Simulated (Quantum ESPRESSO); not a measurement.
A run of Quantum ESPRESSO 7.5:

pw.in

```
&CONTROL
  calculation = 'vc-relax'
  prefix = 'pwscf'
  outdir = './tmp'
  pseudo_dir = './pseudo'
  tprnfor = .true.
  tstress = .true.
  disk_io = 'low'
  nstep = 40
  forc_conv_thr = 0.0004
  etot_conv_thr = 1d-05
/
&SYSTEM
  ibrav = 0
  celldm(1) = 8
  nat = 2
  ntyp = 2
  ecutwfc = 52
  ecutrho = 414
  nbnd = 22
  occupations = 'smearing'
  smearing = 'fd'
  degauss = 0.00367493
/
&ELECTRONS
  conv_thr = 4d-10
  electron_maxstep = 120
  mixing_beta = 0.5
/
&IONS
  ion_dynamics = 'bfgs'
/
&CELL
  cell_dynamics = 'bfgs'
  press = 200
  press_conv_thr = 0.3
/
ATOMIC_SPECIES
Rh   102.9055 rh_pbesol_v1.4.uspp.F.UPF
Mo    95.9500 mo_pbesol_v1.uspp.F.UPF
CELL_PARAMETERS alat
  0.6603252886755   0.0000000000000   0.0000000000000
 -0.3301626443377   0.5718584747510   0.0000000000000
  0.0000000000000   0.0000000000000   1.0481760430565
ATOMIC_POSITIONS crystal
Rh     0.3333333333    0.6666666667    0.0000000000
Mo     0.0000000000    0.0000000000    0.5000000000
K_POINTS automatic
11 11 6 0 0 0
```

Potentials or basis: GBRV 1.5 PBEsol.

Command:

```console
$ OMP_NUM_THREADS=1 mpirun -n 2 pw.x -nk 2 -in pw.in > pw.out
```

Hardware: 2 MPI ranks on Arm Neoverse V2, with other jobs on the host.

Task: How long does it take, and how much memory?

Result: Wall time 82 s on 2 MPI ranks on Arm Neoverse V2 (shared host), peak memory 0.28 GiB a rank. Counts: scf iterations 58, k pools 2, bands 22, ion steps 6, k points 64, g dense 28819.
